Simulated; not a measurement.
# NH₂Br (triplet): one geometry, many settings at distance Br1–H2 along a hydrogen transfer = 1.749 Å

Aim: run NH₂Br (triplet) at one geometry under a spread of methods and options, and see what each costs and gives.

The runs use an electronic-structure code, Gaussian basis; the settings change from run to run.

7 further runs of the same task are left out: 7 that didn't finish.

### 1 The system

The geometry derives from fragments relaxed apart (PBE0/def2-TZVP) and kept rigid, so it is no stationary point. A hydrogen atom is moved between rigid fragments. No spin-orbit coupling is included. The filled d shell of Br may be among the frozen orbitals whatever the setting's name suggests; the logs give the count.

4 atoms, charge 0, spin multiplicity 3.

Atoms are counted from 1 here; the program's logs count them from 0.

Bond lengths: Br1–H2 1.749 Å, H2–N3 1.095 Å, N3–H4 1.040 Å. Angles: Br1–H2–N3 180.0°, H2–N3–H4 105.0°.

### 2 CCSDT on UHF/STO-3G

in.yaml reads:

```yaml
crystal:
  periodic: [false, false, false]
  atoms:
    - {symbol: Br, position_ang: [-1.926520, 0.251057, 0.000000]}
    - {symbol: H, position_ang: [-0.177520, 0.251057, 0.000000]}
    - {symbol: N, position_ang: [0.917480, 0.251057, 0.000000]}
    - {symbol: H, position_ang: [1.186561, -0.753170, 0.000000]}
basis:
  gaussian: {orbitals: STO-3G}
magnetization: {spin_polarized: true, initial_magnetization: 2}
correlation: {method: ccsdt, electrons: outside_noble_gas}
```

Launch:

```bash
$ dft run in.yaml --threads 1 --pin off --events-out ev --progress --plain --max-ram 2393MiB
```

Output, cut to the lines that bear on the results:

```text
Functional definition: HF
  name "HF"
  cite "Fock, Z. Phys. 61, 126 (1930) doi:10.1007/BF01340294"
  parent pbe
[...]
305 factors; integrals over basis functions are off by at most 5.0e-8 eV
[...]
mean field -70734.85734853 eV, -2599.4580617503 hartree, gradient 2.7e-6 eV, S^2 2.032193; 16 other end points of the search recorded, 0 dependent functions left out
determinant -70734.85734853 eV, -2599.4580617503 hartree, with singles and doubles -70736.25266188 eV, -2599.5093385699 hartree
determinant -70734.14621378 eV, -2599.4319280300 hartree, with singles and doubles -70735.41124155 eV, -2599.4784169433 hartree
determinant -70734.13555264 eV, -2599.4315362406 hartree, with singles and doubles -70735.39729183 eV, -2599.4779043005 hartree
determinant -70731.82411132 eV, -2599.3465923386 hartree, with singles and doubles -70733.04332515 eV, -2599.3913976204 hartree
determinant -70731.82348751 eV, -2599.3465694141 hartree, with singles and doubles -70732.93768130 eV, -2599.3875152807 hartree
determinant -70731.82217527 eV, -2599.3465211902 hartree, with singles and doubles -70733.00896418 eV, -2599.3901348780 hartree
determinant -70731.82143623 eV, -2599.3464940309 hartree, with singles and doubles -70733.03530099 eV, -2599.3911027380 hartree
determinant -70731.66939303 eV, -2599.3409065463 hartree, with singles and doubles -70732.87414003 eV, -2599.3851801821 hartree
15 core orbitals not correlated: weight in the atoms' cores, before any rotation towards them, 1.000 or more for the frozen orbitals, at most 0.000 for the correlated occupied ones
reference -70734.85734853 eV, -2599.4580617503 hartree; 8, 6 occupied and 2, 4 virtual orbitals, 305 factors
second order -0.92184861 eV of doubles, -0.00000000 eV of singles
cycle   1  -1.19666361 eV  change   -2.7e-1 eV  update   4.5e-2
[...]
cycle  21  -1.40332417 eV  change    6.8e-9 eV  update   1.2e-6
Total energy: -70736.26067271 eV, -2599.5096329624 hartree
```

Wall time 1.6 s (1 thread of Arm Neoverse V2, shared host).

From the report: ⟨S²⟩ of the determinant 2.032 (pure triplet: 2.00); correlation -1.4033 eV; T1 0.012; largest double amplitude 0.07.

### 3 BCCD(T) on ROHF/cc-pVDZ

Edit in.yaml of step 2 so:

```diff
@@ -8,4 +8,7 @@
 basis:
-  gaussian: {orbitals: STO-3G}
-magnetization: {spin_polarized: true, initial_magnetization: 2}
-correlation: {method: ccsdt, electrons: outside_noble_gas}
+  gaussian: {orbitals: cc-pVDZ}
+magnetization: {spin_polarized: false, initial_magnetization: 2}
+hamiltonian: {pseudopotentials: {relativity: none}}
+correlation: {method: bccd_t, electrons: outside_noble_gas, diis_vectors: 4}
+scf: {lower_state_search: full}
+output: {forces: true}
```

The command is unchanged.

Output, cut to the lines that bear on the results:

```text
Functional definition: HF
  name "HF"
  cite "Fock, Z. Phys. 61, 126 (1930) doi:10.1007/BF01340294"
  parent pbe
[...]
541 factors; integrals over basis functions are off by at most 1.5e-3 eV
[...]
mean field -71508.64753862 eV, -2627.8943267421 hartree, gradient 1.8e-6 eV, S^2 2.000000; 21 other end points of the search recorded, 0 dependent functions left out
[...]
determinant -71508.64753862 eV, -2627.8943267421 hartree, with singles and doubles -71516.71073166 eV, -2628.1906436207 hartree
determinant -71508.06244719 eV, -2627.8728250286 hartree, with singles and doubles -71515.85788803 eV, -2628.1593021958 hartree
determinant -71508.03444971 eV, -2627.8717961403 hartree, with singles and doubles -71515.81747578 eV, -2628.1578170727 hartree
determinant -71506.24989012 eV, -2627.8062147847 hartree, with singles and doubles -71513.95243236 eV, -2628.0892779913 hartree
[...]
15 core orbitals not correlated: weight in the atoms' cores, before any rotation towards them, 1.000 or more for the frozen orbitals, at most 0.000 for the correlated occupied ones
reference -71508.64753862 eV, -2627.8943267421 hartree; 8, 6 occupied and 28, 30 virtual orbitals, 541 factors
second order -7.00617335 eV of doubles, -0.18876529 eV of singles
cycle   1  -8.06601548 eV  change   -2.8e-3 eV  update   1.2e-2
[...]
cycle  22  -8.06076918 eV  change   -1.6e-7 eV  update   2.5e-7
perturbative correction -0.16102974 eV, -0.0059177338 hartree
[...]
Total energy: -71516.86933754 eV, -2628.1964722796 hartree
Atom 0 at    -1.926520     0.251057     0.000000 Å, force    -0.838245    -0.168521    -0.000000 eV/Å
Atom 1 at    -0.177520     0.251057     0.000000 Å, force     0.244168     0.204044     0.000000 eV/Å
Atom 2 at     0.917480     0.251057     0.000000 Å, force     0.780556     0.219332    -0.000000 eV/Å
Atom 3 at     1.186561    -0.753170     0.000000 Å, force    -0.186479    -0.254856     0.000000 eV/Å
Dipole moment:     0.188686    -0.293245     0.000000 e Å
```

It took 15 s on 1 thread of Arm Neoverse V2, shared host.

From the report: correlation -8.2218 eV; largest double amplitude 0.05.

### 4 BCCD on ROHF/cc-pVDZ

Edit in.yaml of step 3 so:

```diff
@@ -10,4 +10,3 @@
 magnetization: {spin_polarized: false, initial_magnetization: 2}
-hamiltonian: {pseudopotentials: {relativity: none}}
-correlation: {method: bccd_t, electrons: outside_noble_gas, diis_vectors: 4}
+correlation: {method: bccd, electrons: valence}
 scf: {lower_state_search: full}
```

Launched as before.

Output, cut to the lines that bear on the results:

```text
Functional definition: HF
  name "HF"
  cite "Fock, Z. Phys. 61, 126 (1930) doi:10.1007/BF01340294"
  parent pbe
[...]
541 factors; integrals over basis functions are off by at most 1.5e-3 eV
[...]
mean field -71508.64753862 eV, -2627.8943267421 hartree, gradient 1.8e-6 eV, S^2 2.000000; 21 other end points of the search recorded, 0 dependent functions left out
[...]
determinant -71508.64753862 eV, -2627.8943267421 hartree, with singles and doubles -71517.02723194 eV, -2628.2022747917 hartree
determinant -71508.06244719 eV, -2627.8728250286 hartree, with singles and doubles -71516.17338822 eV, -2628.1708966135 hartree
determinant -71508.03444971 eV, -2627.8717961403 hartree, with singles and doubles -71516.13301888 eV, -2628.1694130678 hartree
determinant -71506.24989012 eV, -2627.8062147847 hartree, with singles and doubles -71514.26773137 eV, -2628.1008650163 hartree
[...]
10 core orbitals not correlated: weight in the atoms' cores, before any rotation towards them, 1.000 or more for the frozen orbitals, at most 0.000 for the correlated occupied ones
reference -71508.64753862 eV, -2627.8943267421 hartree; 13, 11 occupied and 28, 30 virtual orbitals, 541 factors
second order -7.36115281 eV of doubles, -0.19027166 eV of singles
cycle   1  -8.38181635 eV  change   -2.1e-3 eV  update   1.2e-2
[...]
cycle  18  -8.37678219 eV  change    2.5e-7 eV  update   3.4e-7
[...]
Total energy: -71517.02432081 eV, -2628.2021678095 hartree
Atom 0 at    -1.926520     0.251057     0.000000 Å, force    -0.870709    -0.158078    -0.000000 eV/Å
Atom 1 at    -0.177520     0.251057     0.000000 Å, force     0.390187     0.166540     0.000000 eV/Å
Atom 2 at     0.917480     0.251057     0.000000 Å, force     0.699340     0.167948     0.000000 eV/Å
Atom 3 at     1.186561    -0.753170     0.000000 Å, force    -0.218818    -0.176410    -0.000000 eV/Å
Dipole moment:     0.173141    -0.297369    -0.000000 e Å
```

Run time: 22 s. Hardware: 1 thread of Arm Neoverse V2, shared host.

From the report: correlation -8.3768 eV; largest double amplitude 0.05.

### 5 CCSDT on UHF/cc-pVDZ

Edit in.yaml of step 4 so:

```diff
@@ -9,5 +9,4 @@
   gaussian: {orbitals: cc-pVDZ}
-magnetization: {spin_polarized: false, initial_magnetization: 2}
-correlation: {method: bccd, electrons: valence}
-scf: {lower_state_search: full}
-output: {forces: true}
+magnetization: {spin_polarized: true, initial_magnetization: 2}
+correlation: {method: ccsdt, electrons: outside_noble_gas, diis_vectors: 12}
+scf: {lower_state_search: off}
```

Same command.

Output, cut to the lines that bear on the results:

```text
Functional definition: HF
  name "HF"
  cite "Fock, Z. Phys. 61, 126 (1930) doi:10.1007/BF01340294"
  parent pbe
[...]
949 factors; integrals over basis functions are off by at most 2.7e-7 eV
[...]
mean field -71509.02207443 eV, -2627.9080906793 hartree, gradient 3.2e-6 eV, S^2 2.043642; 0 other end points of the search recorded, 0 dependent functions left out
15 core orbitals not correlated: weight in the atoms' cores, before any rotation towards them, 1.000 or more for the frozen orbitals, at most 0.000 for the correlated occupied ones
reference -71509.02207443 eV, -2627.9080906793 hartree; 8, 6 occupied and 28, 30 virtual orbitals, 949 factors
second order -6.78905185 eV of doubles, -0.00000000 eV of singles
cycle   1  -7.43038728 eV  change   -6.4e-1 eV  update   6.7e-2
[...]
cycle  23  -7.87023303 eV  change    6.4e-7 eV  update   7.4e-7
Total energy: -71516.89230746 eV, -2628.1973164086 hartree
Checks for a lower state left out: stability, starts, cluster_reference, orbital_swaps, neighbouring_geometries, increment
```

Run time: 16 s. Hardware: 1 thread of Arm Neoverse V2, shared host; peak memory 0.29 GiB.

From the report: ⟨S²⟩ of the determinant 2.044 (pure triplet: 2.00); correlation -7.8702 eV; T1 0.021; largest double amplitude 0.05.

### 6 CASSCF(2,3)/6-31G

in.yaml reads:

```yaml
crystal:
  periodic: [false, false, false]
  atoms:
    - {symbol: Br, position_ang: [-1.926520, 0.251057, 0.000000]}
    - {symbol: H, position_ang: [-0.177520, 0.251057, 0.000000]}
    - {symbol: N, position_ang: [0.917480, 0.251057, 0.000000]}
    - {symbol: H, position_ang: [1.186561, -0.753170, 0.000000]}
basis:
  gaussian: {orbitals: 6-31G}
magnetization: {spin_polarized: false, initial_magnetization: 2}
correlation: {active_space: {window: {electrons: 2, orbitals: 3}}}
output: {forces: true}
```

The command is unchanged.

Output, cut to the lines that bear on the results:

```text
Functional definition: HF
  name "HF"
  cite "Fock, Z. Phys. 61, 126 (1930) doi:10.1007/BF01340294"
  parent pbe
[...]
455 factors; integrals over basis functions are off by at most 6.8e-4 eV
[...]
mean field -71498.83177961 eV, -2627.5336042519 hartree, gradient 1.9e-6 eV, S^2 2.000000; 10 other end points of the search recorded, 0 dependent functions left out
reference -71498.83177961 eV, -2627.5336042519 hartree; 23, 21 occupied and 19, 21 virtual orbitals, 455 factors
state -71498.83177961 eV, -2627.5336042519 hartree
[...]
Total energy: -71498.83177961 eV, -2627.5336042519 hartree
Atom 0 at    -1.926520     0.251057     0.000000 Å, force    -2.121101    -0.027994    -0.000000 eV/Å
Atom 1 at    -0.177520     0.251057     0.000000 Å, force     3.065886     0.138379     0.000000 eV/Å
Atom 2 at     0.917480     0.251057     0.000000 Å, force    -0.796944    -0.929376    -0.000000 eV/Å
Atom 3 at     1.186561    -0.753170     0.000000 Å, force    -0.147841     0.818991     0.000000 eV/Å
Dipole moment:    -0.027254    -0.402607    -0.000000 e Å
```

Run time: 3 s. Hardware: 1 thread of Arm Neoverse V2, shared host.

From the report: 9 determinants; active occupations 1.00, 1.00, 0.00. With so small a space the active step adds no correlation: the energy is the mean field's.

### 7 CCSD(T) on ROHF/6-31G*

Edit in.yaml of step 6 so:

```diff
@@ -8,5 +8,6 @@
 basis:
-  gaussian: {orbitals: 6-31G}
+  gaussian: {orbitals: "6-31G*"}
 magnetization: {spin_polarized: false, initial_magnetization: 2}
-correlation: {active_space: {window: {electrons: 2, orbitals: 3}}}
+correlation: {method: ccsd_t, electrons: outside_noble_gas}
+accuracy: high
 output: {forces: true}
```

Same command.

Output, cut to the lines that bear on the results:

```text
Functional definition: HF
  name "HF"
  cite "Fock, Z. Phys. 61, 126 (1930) doi:10.1007/BF01340294"
  parent pbe
[...]
905 factors; integrals over basis functions are off by at most 5.9e-9 eV
[...]
mean field -71500.65439946 eV, -2627.6005842961 hartree, gradient 2.5e-8 eV, S^2 2.000000; 16 other end points of the search recorded, 0 dependent functions left out
[...]
determinant -71500.65439946 eV, -2627.6005842961 hartree, with singles and doubles -71508.39105390 eV, -2627.8849011026 hartree
determinant -71500.09628606 eV, -2627.5800740069 hartree, with singles and doubles -71507.55644686 eV, -2627.8542298597 hartree
determinant -71500.06987770 eV, -2627.5791035173 hartree, with singles and doubles -71507.51750594 eV, -2627.8527988071 hartree
determinant -71498.24484348 eV, -2627.5120347471 hartree, with singles and doubles -71505.60444902 eV, -2627.7824952621 hartree
[...]
15 core orbitals not correlated: weight in the atoms' cores, before any rotation towards them, 1.000 or more for the frozen orbitals, at most 0.000 for the correlated occupied ones
reference -71500.65439946 eV, -2627.6005842961 hartree; 8, 6 occupied and 31, 33 virtual orbitals, 905 factors
second order -6.67954233 eV of doubles, -0.19221566 eV of singles
cycle   1  -7.73634987 eV  change    3.0e-4 eV  update   2.9e-3
[...]
cycle  30  -7.73872181 eV  change   3.1e-10 eV  update  6.4e-10
perturbative correction -0.14497492 eV, -0.0053277302 hartree
[...]
Total energy: -71508.53809620 eV, -2627.8903048074 hartree
Atom 0 at    -1.926520     0.251057     0.000000 Å, force    -1.232915    -0.134312     0.000000 eV/Å
Atom 1 at    -0.177520     0.251057     0.000000 Å, force     0.647439     0.242932    -0.000000 eV/Å
Atom 2 at     0.917480     0.251057     0.000000 Å, force     0.681465    -0.035860     0.000000 eV/Å
Atom 3 at     1.186561    -0.753170     0.000000 Å, force    -0.095989    -0.072759    -0.000000 eV/Å
Dipole moment:     0.185844    -0.325432    -0.000000 e Å
```

Run time: 25 s. Hardware: 1 thread of Arm Neoverse V2, shared host.

From the report: correlation -7.8837 eV; T1 0.033; largest double amplitude 0.04.

### 8 NEVPT2(12,8)/cc-pVDZ

Edit in.yaml of step 7 so:

```diff
@@ -8,6 +8,5 @@
 basis:
-  gaussian: {orbitals: "6-31G*"}
+  gaussian: {orbitals: cc-pVDZ}
 magnetization: {spin_polarized: false, initial_magnetization: 2}
-correlation: {method: ccsd_t, electrons: outside_noble_gas}
+correlation: {method: sc_nevpt2, electrons: outside_noble_gas, active_space: {window: {electrons: 12, orbitals: 8}, states: [{multiplicity: 3, weights: [1, 1]}, {multiplicity: 5, weights: [1]}], root: 1}}
 accuracy: high
-output: {forces: true}
```

The command is unchanged.

Output, cut to the lines that bear on the results:

```text
Functional definition: HF
  name "HF"
  cite "Fock, Z. Phys. 61, 126 (1930) doi:10.1007/BF01340294"
  parent pbe
[...]
984 factors; integrals over basis functions are off by at most 4.6e-9 eV
[...]
mean field -71508.64759702 eV, -2627.8943288883 hartree, gradient 2.8e-8 eV, S^2 2.000000; 12 other end points of the search recorded, 0 dependent functions left out
reference -71508.64759702 eV, -2627.8943288883 hartree; 23, 21 occupied and 28, 30 virtual orbitals, 984 factors
state -71508.84508935 eV, -2627.9015865974 hartree
state -71508.14097745 eV, -2627.8757109626 hartree
state -71508.84508935 eV, -2627.9015865974 hartree; corrected -71515.30188245 eV, -2628.1388693673 hartree
state -71508.14097745 eV, -2627.8757109626 hartree; corrected -71514.50163642 eV, -2628.1094608683 hartree
state -71500.76513615 eV, -2627.6046537941 hartree
state -71500.76513615 eV, -2627.6046537941 hartree; corrected -71506.81768889 eV, -2627.8270810047 hartree
Total energy: -71514.50163642 eV, -2628.1094608683 hartree
```

It took 10 s on 1 thread of Arm Neoverse V2, shared host.

From the report: 784 determinants; active occupations (of the averaged states) 2.00, 2.00, 1.99, 1.83, 1.50, 1.34, 1.00, 0.35.

### 9 BCCD/cc-pVDZ

in.yaml reads:

```yaml
crystal:
  periodic: [false, false, false]
  atoms:
    - {symbol: Br, position_ang: [-1.926520, 0.251057, 0.000000]}
    - {symbol: H, position_ang: [-0.177520, 0.251057, 0.000000]}
    - {symbol: N, position_ang: [0.917480, 0.251057, 0.000000]}
    - {symbol: H, position_ang: [1.186561, -0.753170, 0.000000]}
basis:
  gaussian: {orbitals: cc-pVDZ}
magnetization: {spin_polarized: true, initial_magnetization: 2}
hamiltonian: {xc: {name: PBE0}}
correlation: {method: bccd, electrons: valence}
accuracy: high
output: {forces: true}
```

The command is unchanged.

Output, cut to the lines that bear on the results:

```text
Functional definition: PBE0
  name "PBE0"
  cite "Adamo & Barone, J. Chem. Phys. 110, 6158 (1999) doi:10.1063/1.478522"
  cite "Perdew, Burke & Ernzerhof, Phys. Rev. Lett. 77, 3865 (1996) doi:10.1103/PhysRevLett.77.3865"
  parent pbe
[...]
984 factors; integrals over basis functions are off by at most 4.6e-9 eV
[...]
mean field -71555.01922166 eV, -2629.5984546619 hartree, gradient 9.0e-8 eV, S^2 2.010415; 4 other end points of the search recorded, 0 dependent functions left out
10 core orbitals not correlated: weight in the atoms' cores, before any rotation towards them, 1.000 or more for the frozen orbitals, at most 0.000 for the correlated occupied ones
reference -71508.60291312 eV, -2627.8926867853 hartree; 13, 11 occupied and 28, 30 virtual orbitals, 984 factors
second order -7.56782486 eV of doubles, -0.23857092 eV of singles
cycle   1  -8.16027808 eV  change   -3.5e-1 eV  update   5.6e-2
[...]
cycle  31  -8.38677066 eV  change   -2.7e-9 eV  update   2.4e-9
[...]
Total energy: -71516.98968378 eV, -2628.2008949222 hartree
Atom 0 at    -1.926520     0.251057     0.000000 Å, force    -0.872709    -0.158014    -0.000000 eV/Å
Atom 1 at    -0.177520     0.251057     0.000000 Å, force     0.391365     0.166126     0.000000 eV/Å
Atom 2 at     0.917480     0.251057     0.000000 Å, force     0.700067     0.169671     0.000000 eV/Å
Atom 3 at     1.186561    -0.753170     0.000000 Å, force    -0.218723    -0.177782     0.000000 eV/Å
Dipole moment:     0.172902    -0.297344    -0.000000 e Å
```

Wall time 41 s (1 thread of Arm Neoverse V2, shared host); peak memory 0.4 GiB.

From the report: ⟨S²⟩ of the determinant 2.010 (pure triplet: 2.00); correlation -8.3868 eV; largest double amplitude 0.05.

### 10 All runs side by side


| level | correlated | functions | energy (eV) | from UCCSDT(Q) (meV) | time |
| --- | --- | --- | --- | --- | --- |
| CCSDT on UHF/STO-3G | outside noble gas | 25 | -70736.2607 |  | 1.6 s |
| BCCD(T) on ROHF/cc-pVDZ | outside noble gas | 51 | -71516.8693 |  | 15 s |
| BCCD on ROHF/cc-pVDZ | valence | 51 | -71517.0243 |  | 22 s |
| CCSDT on UHF/cc-pVDZ | outside noble gas | 51 | -71516.8923 | 14.3 | 16 s |
| CASSCF(2,3)/6-31G |  | 42 | -71498.8318 |  | 3 s |
| CCSD(T) on ROHF/6-31G* | outside noble gas | 54 | -71508.5381 |  | 25 s |
| NEVPT2(12,8)/cc-pVDZ (excited root 1 of an average) | outside noble gas | 51 | -71514.5016 |  | 10 s |
| BCCD/cc-pVDZ (on PBE0 orbitals) | valence | 51 | -71516.9897 |  | 41 s |

### 11 Results

| quantity | value |
| --- | --- |
| runs | 8 |
| quickest | CCSDT on UHF/STO-3G, 1.6 s |
| slowest | BCCD/cc-pVDZ (on PBE0 orbitals), 41 s |

Total energies in different bases, with other cores or another treatment of relativity can't be set against each other. BCCD/cc-pVDZ (on PBE0 orbitals) took 26 times as long as CCSDT on UHF/STO-3G; the jobs differ in more than the method.
